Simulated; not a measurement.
# Al2InN3: As on a In site, part 2 of 3

What does As on a In site do to the electrons of Al2InN3 (Cmc2_1 host)? The defect is relaxed in a supercell and its densities are compared with the perfect crystal's.

DFT PBE, scalar-relativistic, plane waves, PAW. The steps go on from the part before.

## 4. The neutral defect

input.yaml reads:

```yaml
crystal:
  lattice:
    - [4.880019, 2.805515, 5.199462]
    - [4.880019, -2.805515, -5.199462]
    - [-4.880019, 8.416545, -5.199462]
  atoms:
    - { symbol: Al, position: [0.7507098175, 0.178105266, 0.5816090321] }
    - { symbol: Al, position: [0.4999447934, 0.6745471523, 0.832846165] }
    - { symbol: Al, position: [0.2550532263, 0.1744647566, 0.0849574734] }
    - { symbol: Al, position: [-0.0003979966, 0.6739897036, 0.3335489744] }
    - { symbol: Al, position: [0.158262933, 0.3328623924, 0.8329370974] }
    - { symbol: Al, position: [0.4032529523, 0.830675863, 0.5815490721] }
    - { symbol: Al, position: [0.6594965761, 0.3338102085, 0.3335775969] }
    - { symbol: Al, position: [0.9104158293, 0.8298560879, 0.0849316565] }
    - { symbol: Al, position: [0.8678013415, 0.5851153454, 0.7978734671] }
    - { symbol: Al, position: [0.1197296196, 0.0816309649, 0.5448816396] }
    - { symbol: Al, position: [0.3698226582, 0.5811672437, 0.2949507455] }
    - { symbol: Al, position: [0.6222248539, 0.0801712685, 0.0450081222] }
    - { symbol: Al, position: [0.2126764152, 0.9299780541, 0.7978915446] }
    - { symbol: Al, position: [0.4631240126, 0.4249925943, 0.5448695691] }
    - { symbol: Al, position: [0.713654915, 0.9250265694, 0.2949545749] }
    - { symbol: Al, position: [0.9648931945, 0.4227780168, 0.0450596522] }
    - { symbol: As, position: [0.8339153364, 0.01017226, 0.8442614694], spin: 0.2 }
    - { symbol: In, position: [0.0860145894, 0.5053537715, 0.5915540804] }
    - { symbol: In, position: [0.3383290395, 0.0058212982, 0.344273237] }
    - { symbol: In, position: [0.5856265412, 0.5043312983, 0.0900157048] }
    - { symbol: In, position: [0.5349006861, 0.2519456189, 0.7869637309] }
    - { symbol: In, position: [0.0344161033, 0.2542048088, 0.2887032342] }
    - { symbol: In, position: [0.7799958301, 0.7612110303, 0.5413406571] }
    - { symbol: In, position: [0.284416442, 0.7552531443, 0.0397627581] }
    - { symbol: "N", position: [0.3511997891, 0.0061472529, 0.9860352955] }
    - { symbol: "N", position: [0.8490791291, 0.0086856698, 0.4850582074] }
    - { symbol: "N", position: [0.5973004101, 0.5062642223, 0.7346875526] }
    - { symbol: "N", position: [0.0979775359, 0.5053562103, 0.2353178523] }
    - { symbol: "N", position: [0.9797536189, 0.6347652848, 0.9860409158] }
    - { symbol: "N", position: [0.2282594576, 0.1372570889, 0.7346977288] }
    - { symbol: "N", position: [0.4762331907, 0.6358200523, 0.4850533105] }
    - { symbol: "N", position: [0.7298448995, 0.1371794076, 0.2352628271] }
    - { symbol: "N", position: [0.9536769755, 0.3906654586, 0.7124689783] }
    - { symbol: "N", position: [0.7061674985, 0.8809951457, 0.9628148253], spin: 0.2 }
    - { symbol: "N", position: [0.4568403788, 0.3871847402, 0.2117886048] }
    - { symbol: "N", position: [0.2008790488, 0.8849477456, 0.4600490275] }
    - { symbol: "N", position: [0.0821454459, 0.2569823188, 0.9630823386], spin: 0.2 }
    - { symbol: "N", position: [0.3216150178, 0.7586482195, 0.7124436928] }
    - { symbol: "N", position: [0.5750104609, 0.2590137167, 0.4600655086] }
    - { symbol: "N", position: [0.8244560032, 0.7548954886, 0.2117345688] }
    - { symbol: "N", position: [0.7038926432, 0.2936172749, 0.9975174126] }
    - { symbol: "N", position: [0.2028000411, 0.2962317526, 0.4991678063] }
    - { symbol: "N", position: [0.9455004551, 0.8135277276, 0.7591851675], spin: 0.2 }
    - { symbol: "N", position: [0.4535015689, 0.7960223375, 0.2496523867] }
    - { symbol: "N", position: [0.6175104512, 0.0437300529, 0.6615178419], spin: 0.2 }
    - { symbol: "N", position: [0.3756228514, 0.5459414691, 0.9215433492] }
    - { symbol: "N", position: [0.1281712436, 0.0445740979, 0.1728362469] }
    - { symbol: "N", position: [0.875391329, 0.5501230609, 0.4256308171] }
magnetization:
  spin_polarized: true
basis:
  ecutwfc: 420
  fft_grid_basis: typed
kpoints:
  mp_grid: { grid: [2, 2, 2] }
hamiltonian:
  xc: pbe
  pseudopotentials: { kind: paw }
scf:
  occupations: { method: gaussian, width: 0.05 }
output:
  forces: true
  stress: false
  eigenvalues: true
  bader: true
  write_density: true
  volumetric_format: npy
  populations: true
```

The run is started by

```console
$ dft run input.yaml --threads 4 --pin off --max-ram 10240MiB --backend cpu --events-out ev --progress --plain --runs-dir out
```

The program printed:

```text
Warning: RAYON_NUM_THREADS=4 ignored (pool sized by the plan → 4); use --threads N
Engine: dft, x86_64-unknown-linux-gnu
Pseudopotentials: kind: paw
Pseudopotential: Al, paw, valence charge 3, recommended cutoff 420 eV (normal), Al.paw
Pseudopotential: As, paw, valence charge 15, recommended cutoff 420 eV (normal), As.paw
Pseudopotential: In, paw, valence charge 13, recommended cutoff 420 eV (normal), In.paw
Pseudopotential: N, paw, valence charge 5, recommended cutoff 420 eV (normal), N.paw
Functional definition: PBE
  parameter kappa = 0.804
  parameter beta = 0.06672455060314922
  exchange = pbe_x(kappa = kappa, mu = beta*pi^2/3)
  correlation = pbe_c(beta = beta)
Crystal: 48 atoms, lattice volume = 569.485 Å³
Basis set: ecut = 420 eV, 11113 PW (Γ), exchange–correlation on 108×108×150 points (8 copies of the dense FFT grid, shifted against one another)
Bands: 186, of which v1, the nominal top of the filled ones, is band 137 counted from 1 (136 counted from 0)
Symmetry: 1 space group operations
Space group: P1 (ITA 1), of the structure as read, at distance tolerance 8.3e-5 Å
Magnetic group: BNS 1.1 (UNI 1), of the structure as read, at distance tolerance 8.3e-5 Å
k-points: 8
Non-local potential: Al, projectors of the file, l = 0: 2, l = 1: 2, l = 2: 1
Non-local potential: As, projectors of the file, l = 0: 2, l = 1: 2, l = 2: 3, l = 3: 1
Non-local potential: In, projectors of the file, l = 0: 2, l = 1: 2, l = 2: 2, l = 3: 2
Non-local potential: N, projectors of the file, l = 0: 2, l = 1: 2, l = 2: 1
PAW form: soft (Blöchl's): semilocal exchange-correlation on the pseudo side does not see the compensation charge
PAW one-centre angular grid: Al, 110 points (default); XC on 64 Gauss nodes
PAW one-centre angular grid: As, 590 points (default); XC on 64 Gauss nodes
PAW one-centre angular grid: In, 590 points (default); XC on 64 Gauss nodes
PAW one-centre angular grid: N, 110 points (default); XC on 64 Gauss nodes
Initial density: superposition of atomic densities (chi_scale 0.1, normalization cell, long waves kept (reshape's long-wave potential 0.31 eV rms))
Starting moments: Σ|m| = 1 μB on 5 of 48 sites
Initial wavefunctions: pseudopotential atomic-orbital guess
Functional: x = pbe(κ = 0.804, μ = 0.2195149727645171), c = pbe(β = 0.06672455060314922)
SCF iter   1: F=—  HF=-61923.934388 eV  |F-HF|=—  |Δ(HF+E_count)|=         —  Δρ=5.93e-2 (↑5.75e-2 ↓5.93e-2)  dr2=9.97e1  dr2_m=1.10e-1  M=0.000 μB ∫|m|=0.249 μB  β_m=0.30  ethr=3.10e-3  ⟨swp⟩=6.0  Hψ=12989  notcnv=0  defer=152
preconditioner: auto → Resta (q_TF=auto, 2.415 Å⁻¹)  ε∞=3.9  [insulator: Δε(μ)=0.280 eV  Ē_g=14.910 eV  σ=0.050 eV  W_gap=1.00  n_scr=132 (ndim 8)  ℏωp=25.3 eV  f_vac=0.000  D(μ)=0.00/eV (n_scr^D=0)  ε∞_Penn≈3.9]
spin=Collinear: Resta preconditioning applied to the charge; magnetization (m = ρ↑ − ρ↓) channel mixes plain (no charge-response kernel on spin).
SCF iter   2: F=—  HF=-61902.726587 eV  |F-HF|=—  |Δ(HF+E_count)|=    2.12e1  Δρ=3.00e-2 (↑2.92e-2 ↓3.00e-2)  dr2=2.49e1  dr2_m=5.84e-2  M=0.000 μB ∫|m|=0.191 μB  β_m=0.30  ethr=3.10e-3  ⟨swp⟩=3.0  Hψ=5691  notcnv=0  defer=670
SCF iter   3: F=—  HF=-61896.710050 eV  |F-HF|=—  |Δ(HF+E_count)|=    6.02e0  Δρ=1.59e-2 (↑1.59e-2 ↓1.56e-2)  dr2=3.08e0  dr2_m=3.18e-2  M=0.000 μB ∫|m|=0.148 μB  β_m=0.30  ethr=3.10e-3  ⟨swp⟩=3.1  Hψ=5040  notcnv=0  defer=668
[... 5 lines left out ...]
spin-set hold released at iteration 7 (site moments contracting): the magnetisation degrees of freedom join the quasi-Newton model from the next iteration; the mixer history was flushed
[... 5 lines left out ...]
SCF iter  13: F=—  HF=-61896.259813 eV  |F-HF|=—  |Δ(HF+E_count)|=   1.08e-8  Δρ=1.32e-6 (↑1.10e-6 ↓1.32e-6)  dr2=2.32e-8  dr2_m=3.00e-9  M=0.000 μB ∫|m|=0.000 μB  β_m=0.72  ethr=3.65e-11  ⟨swp⟩=14.6  Hψ=17190  notcnv=0
SCF iter  14: F=—  HF=-61896.259813 eV  |F-HF|=—  |Δ(HF+E_count)|=   1.02e-8  Δρ=7.41e-7 (↑7.41e-7 ↓6.42e-7)  dr2=1.14e-8  dr2_m=5.77e-10  M=0.000 μB ∫|m|=0.000 μB  β_m=0.66  ethr=8.47e-12  ⟨swp⟩=3.0  Hψ=6845  notcnv=0
SCF iter  15: F=-61896.259813 eV  HF=-61896.259813 eV  |F-HF|=1.60e-10  |Δ(HF+E_count)|=  1.31e-10  Δρ=1.76e-7 (↑1.76e-7 ↓1.52e-7)  dr2=3.17e-10  dr2_m=7.85e-11  M=0.000 μB ∫|m|=0.000 μB  ethr=4.15e-12  ⟨swp⟩=3.0  Hψ=5248  notcnv=0
SCF 1 converged in 15 iterations: F = -61896.259813 eV  dr2 = 3.17e-10
WARN: the starting moments were not kept: the SCF closed with an absolute magnetisation of 1.6e-5 μB, where they sum to 1 μB in size (5 sites). That is at most 0.1 of that sum. Measured as dr2_m measures the in/out step, that magnetisation stands 2.2e-11 eV from none, at or under the dr2_threshold of 1.0e-7 eV: it is no larger than a step whose dr2_m would equal this threshold. The system may hold no moment; this SCF shows only that its start led to no more than that. To try another start: raise the starting moments (crystal.atoms[].spin, magnetization.per_species, magnetization.initial_magnetization, or on a non-collinear deck that types none of these the spinor_matrix: blocks that start its atoms; where the total moment is fixed, keep their sum and leave initial_magnetization as it is; typed ones take the place of any that the run laid by itself, positive ones on a crystal's lanthanoids without a Hubbard term where scf.initial_density.shell_occupations: [] is typed) or, if the notice of its spin-set hold's release reads "site moments contracting" or "site moments show no strong build", lengthen the hold (scf.mixing.spin_hold: { on: { confirm: 4 } }). Each may lead to a state that holds a moment. A second SCF, from the converged charge density, with the starting moments and any scf.initial_density.shell_occupations laid on it anew, would have followed, and was not run: the deck does not ask for one (magnetization.retry_lost_moments is false, the default). To let it run, set magnetization.retry_lost_moments: true and run the deck again, where that key's refused combinations let it; where memory then withholds it, that run's warning says so.
SCF converged after 15 iterations
Magnetization: 0.0000 μB (137.0000 up, 137.0000 down)
Absolute magnetization: 0.0000 μB (∫|ρ↑−ρ↓|, with the PAW one-centre terms)
Spin contamination: 0.0000 ħ² per cell (⟨S²⟩ above its minimum at these occupations)
Per-site moments (μB) at R_I (Å): [(3.6993890838186785e-8, 0.771700083319954), (6.679134603895784e-8, 0.7769209462957035), (6.97728769969559e-8, 0.7762924742743647), (3.405786199391253e-9, 0.7741566623631001), (6.631708957705483e-8, 0.7771191260137994), (3.6800430459045664e-8, 0.7715457918906884), (3.4398529589388756e-9, 0.7741780719392812), (7.051039881712554e-8, 0.7767276131610339), (4.08234752303595e-8, 0.7758337898050957), (-1.2188293899056822e-10, 0.7773627262004188), (-4.424221959179959e-9, 0.780068446945117), (7.815291800241782e-8, 0.7787961563768702), (4.070103161292674e-8, 0.7757543208579197), (-4.14064972185518e-11, 0.7773449911872785), (-4.343388716235409e-9, 0.7800867868751038), (7.751873434833832e-8, 0.7787186019143348), (1.8014862896743162e-7, 0.8457809908821889), (-3.5403727707985837e-9, 0.8924163293248507), (-1.2240128743801763e-9, 0.8911721219608136), (-4.148744169718372e-9, 0.8927533284988647), (1.3406080549293394e-8, 0.8963075896085859), (-2.190445455920337e-9, 0.8909914274816827), (5.9425740727618694e-9, 0.8907131468305206), (-4.975681566265601e-9, 0.892662798058726), (1.260857303270122e-7, 0.7757543208579197), (1.5432024378310223e-8, 0.7773627262004188), (2.262893237935539e-8, 0.7761299733516831), (6.142569957488203e-8, 0.7806458715086799), (1.2603791989050027e-7, 0.7758337898050957), (2.2823985743955468e-8, 0.7760404117148453), (1.5185597212347128e-8, 0.7773449911872785), (6.071907243922082e-8, 0.7806869186799708), (1.507083724768753e-7, 0.7845781849502412), (-2.2743185576370457e-6, 0.7767276131610339), (6.086843217150313e-8, 0.7765984214847703), (8.120004182881567e-8, 0.7741566623631001), (-2.2594976721929136e-6, 0.7762924742743647), (1.4991962448382484e-7, 0.7845200970263967), (8.044933756096219e-8, 0.7741780719392812), (6.082730236735511e-8, 0.7767109344132807), (-4.841629250156655e-8, 0.7804173646597972), (4.433366369569677e-8, 0.7799750996462339), (-9.246634679451772e-7, 0.7967435779228118), (2.7185011100481052e-8, 0.780068446945117), (-8.130569520730378e-7, 0.7715457918906884), (1.0209998886665999e-7, 0.7769209462957035), (5.613628781576259e-8, 0.780729504826959), (5.168608950458242e-9, 0.7810411538904304)]
Free energy (F): -61896.259813 eV
Harris-Foulkes:  -61896.259813 eV  (|F-HF|=1.60e-10)
Internal energy: -61896.259813 eV  (E = F + TS)
E sigma→0 (E₀):  -61896.259813 eV
Fermi energy:    10.272602 eV
--- Per-component energies (eV) ---
  E_band       = -1.286953
  E_kinetic    = 5397.147287
  E_local      = -15522.021927  (includes V_loc(G=0)·N_el)
  E_nonlocal   = 3167.861717
  E_hartree    = 6252.976036
  E_xc         = -3690.012330
  E_vxc        = -3105.998368  (∫ρ·V_xc dr)
  E_paw        = -41478.316311  (= ΣΔE_a)
  E_vpaw       = -2444.229854  (= ΣTr[D̂ρ^β])
  E_aug_tail   = 0.002459  (compensation charges beyond the density's cutoff)
  E_ewald      = -16023.896745
  E_smearing   = -0.000000  (= −TS)
  E_closure    = -0.000000  (closes the sum)
  Σ components = -61896.259813   (vs F -61896.259813, Δ=0.00e0)
--- Forces (eV/Å), atoms counted from 1 ---
  atom   1  Al    -0.00481419     0.00161316    -0.00116669
  atom   2  Al    -0.00301827    -0.00583472     0.00435451
  atom   3  Al     0.00021342     0.00481217     0.00084375
  atom   4  Al     0.00370496     0.00060617     0.00062390
  atom   5  Al     0.00483161    -0.00650296     0.00608669
  atom   6  Al     0.00594437     0.00219164    -0.00265892
  atom   7  Al    -0.00372742    -0.00230762     0.00150213
  atom   8  Al     0.00083772     0.00307702     0.00201105
  atom   9  Al     0.00869440    -0.00913687    -0.00668023
  atom  10  Al    -0.00084857     0.00452041    -0.00325868
  atom  11  Al     0.00198011    -0.00166507    -0.00066436
  atom  12  Al    -0.01093704     0.00527429    -0.00752039
  atom  13  Al    -0.01523850    -0.01391502    -0.00831114
  atom  14  Al     0.00084021     0.00398908    -0.00380088
  atom  15  Al    -0.00256829    -0.00213524    -0.00170960
  atom  16  Al     0.00661149     0.00333336    -0.00816013
  atom  17  As     0.00334549     0.01181456     0.00473620
  atom  18  In     0.00123202     0.00528595    -0.00344633
  atom  19  In    -0.00082082    -0.00204827     0.00268548
  atom  20  In    -0.00395141    -0.00145966    -0.00833230
  atom  21  In    -0.00181665    -0.01375718     0.00211865
  atom  22  In    -0.00066867     0.00209880     0.00544960
  atom  23  In    -0.00087169     0.01448337    -0.00978675
  atom  24  In    -0.00175996     0.00399868    -0.00192518
  atom  25  N      0.00686146     0.00586073     0.00102594
  atom  26  N      0.00173628    -0.00014211     0.00092747
  atom  27  N     -0.00120156     0.00058321    -0.00049499
  atom  28  N     -0.00023757    -0.00143341     0.00158120
  atom  29  N     -0.00074672     0.00352417     0.00164384
  atom  30  N      0.00634495     0.00235082    -0.00292277
  atom  31  N     -0.00170428    -0.00035021     0.00165703
  atom  32  N      0.00198367    -0.00130955     0.00182073
  atom  33  N     -0.00287116     0.00451823     0.00059401
  atom  34  N      0.01588417     0.00000812     0.00270434
  atom  35  N      0.00138062    -0.00365091     0.00089556
  atom  36  N     -0.00374426    -0.00139591     0.00121888
  atom  37  N     -0.01893015    -0.00266577     0.00654932
  atom  38  N      0.00078033     0.00371705     0.00244202
  atom  39  N      0.00263679     0.00044269     0.00083917
  atom  40  N      0.00106138    -0.00356013     0.00084755
  atom  41  N     -0.00125581     0.00073576     0.00411458
  atom  42  N      0.00026413    -0.00005592     0.00066038
  atom  43  N      0.00037290     0.00166952     0.01361204
  atom  44  N      0.00095476     0.00113627    -0.00114602
  atom  45  N      0.00297827    -0.01583521    -0.00190864
  atom  46  N     -0.00166648    -0.00107162    -0.00070607
  atom  47  N      0.00128951    -0.00098805    -0.00054364
  atom  48  N      0.00063375    -0.00044711     0.00160132
  max |Σ_I F_I| component: 2.33e-5 eV/Å
--- Band table (eV; the first three rows and the last of 16) ---
[... 4 lines left out ...]
--- Löwdin populations: 48 sites ---
  site symbol       q [e]    m [muB]
     0     Al      1.9429     0.0000
     1     Al      1.9403     0.0000
     2     Al      1.9393     0.0000
     3     Al      1.9319     0.0000
     4     Al      1.9404     0.0000
     5     Al      1.9429     0.0000
     6     Al      1.9319     0.0000
     7     Al      1.9392     0.0000
     8     Al      1.9401     0.0000
     9     Al      1.9321     0.0000
    10     Al      1.9307    -0.0000
    11     Al      1.9408     0.0000
    12     Al      1.9400     0.0000
    13     Al      1.9321     0.0000
    14     Al      1.9307    -0.0000
    15     Al      1.9407     0.0000
    16     As     14.0604     0.0000
    17     In     12.0743    -0.0000
    18     In     12.0549    -0.0000
    19     In     12.0595    -0.0000
    20     In     12.0720     0.0000
    21     In     12.0646    -0.0000
    22     In     12.0601     0.0000
    23     In     12.0605    -0.0000
    24      N      5.9892     0.0000
    25      N      5.9847     0.0000
    26      N      5.9879     0.0000
    27      N      5.9820     0.0000
    28      N      5.9893     0.0000
    29      N      5.9878     0.0000
    30      N      5.9847     0.0000
    31      N      5.9820     0.0000
    32      N      5.9793     0.0000
    33      N      5.9436    -0.0000
    34      N      5.9874     0.0000
    35      N      5.9908     0.0000
    36      N      5.9445    -0.0000
    37      N      5.9794     0.0000
    38      N      5.9908     0.0000
    39      N      5.9875     0.0000
    40      N      5.9323    -0.0000
    41      N      5.9370     0.0000
    42      N      5.8615    -0.0000
    43      N      5.9385     0.0000
    44      N      5.9136    -0.0000
    45      N      5.9428     0.0000
    46      N      5.9406     0.0000
    47      N      5.9333     0.0000
  spilling = 0.005135 (of n_electrons = 274.000000)
--- Bader charges: 48 sites ---
  site symbol  charge [e]  shift [e]    m [muB]
     0     Al      2.4340     0.0013     0.0000
     1     Al      2.4334     0.0012     0.0000
     2     Al      2.4351     0.0013     0.0000
     3     Al      2.4342     0.0013     0.0000
     4     Al      2.4335     0.0012     0.0000
     5     Al      2.4341     0.0013     0.0000
     6     Al      2.4342     0.0013     0.0000
     7     Al      2.4350     0.0013     0.0000
     8     Al      2.4307     0.0012     0.0000
     9     Al      2.4353     0.0013     0.0000
    10     Al      2.4337     0.0013     0.0000
    11     Al      2.4322     0.0012     0.0000
    12     Al      2.4307     0.0012     0.0000
    13     Al      2.4353     0.0013     0.0000
    14     Al      2.4337     0.0013     0.0000
    15     Al      2.4324     0.0012     0.0000
    16     As      1.1824     0.0003     0.0000
    17     In      1.4348     0.0011     0.0000
    18     In      1.4564     0.0010     0.0000
    19     In      1.4532     0.0009     0.0000
    20     In      1.4526     0.0009     0.0000
    21     In      1.4463     0.0011     0.0000
    22     In      1.4609     0.0007     0.0000
    23     In      1.4534     0.0010     0.0000
    24      N     -2.1868     0.0007     0.0000
    25      N     -2.1788     0.0006     0.0000
    26      N     -2.1882     0.0008     0.0000
    27      N     -2.1806     0.0006     0.0000
    28      N     -2.1867     0.0007     0.0000
    29      N     -2.1882     0.0008     0.0000
    30      N     -2.1788     0.0006     0.0000
    31      N     -2.1806     0.0006     0.0000
    32      N     -2.1783     0.0005     0.0000
    33      N     -2.1192     0.0011     0.0000
    34      N     -2.1860     0.0007     0.0000
    35      N     -2.1870     0.0007     0.0000
    36      N     -2.1204     0.0012     0.0000
    37      N     -2.1785     0.0005     0.0000
    38      N     -2.1869     0.0007     0.0000
    39      N     -2.1860     0.0007     0.0000
    40      N     -1.9384     0.0003     0.0000
    41      N     -1.9506     0.0002     0.0000
    42      N     -1.8569     0.0007     0.0000
    43      N     -1.9554     0.0002     0.0000
    44      N     -1.9057     0.0010     0.0000
    45      N     -1.9565     0.0003     0.0000
    46      N     -1.9562     0.0003     0.0000
    47      N     -1.9464     0.0003     0.0000
  estimated error of the sums over rays = 5.9e-4 e
```

It took 7.2 min on 4 threads of Intel Xeon at 2.50GHz (Skylake/Cascade Lake), shared host; peak memory 3.1 GiB.

Density of the defect cell less that of the perfect one in a lattice plane of the grid's cell (edges 7.66 and 11.03 Å, at 0.006 of the third edge), which holds As and In and N.

Values in e/Å³, 12 rows by 8 columns:
```
-0.01  0.00 -0.03  0.00  0.00 -0.02 -0.01 -0.24
 0.02  0.01 -0.01  0.00  0.00  0.00  0.08  4.59
 0.00  0.00 -0.01  0.00 -0.01 -0.12 -0.08 -0.03
 0.00  0.00  0.00  0.00  0.02 -0.10 -0.03  0.00
 0.00  0.00 -0.01  0.00  0.13  0.16  0.00  0.00
 0.00  0.00 -0.04  0.00  0.02  0.01 -0.02 -0.01
 0.00  0.00  0.00  0.16  0.01  0.00  0.00  0.02
 0.00  0.00 -0.23  0.16  0.01  0.00  0.00  0.00
 0.00  0.01 -0.02 -0.01  0.00 -0.01  0.00  0.00
-0.03  0.09  0.02  0.00  0.00 -0.01  0.01  0.00
-0.02  0.00  0.00  0.01  0.01  0.00  0.00 -0.01
 0.00  0.00 -0.04  0.05  0.03 -0.03 -0.08 -0.01
```
Columns run along the first of these edges and rows up along the second, over one cell in 8 and 12 even steps from the bottom left corner. Atoms in the plane (fractional): As at (0.83, 0.84), In at (0.34, 0.34), N at (0.35, 0.99), N at (0.85, 0.49).

(Part 2 of 3 ends here.)
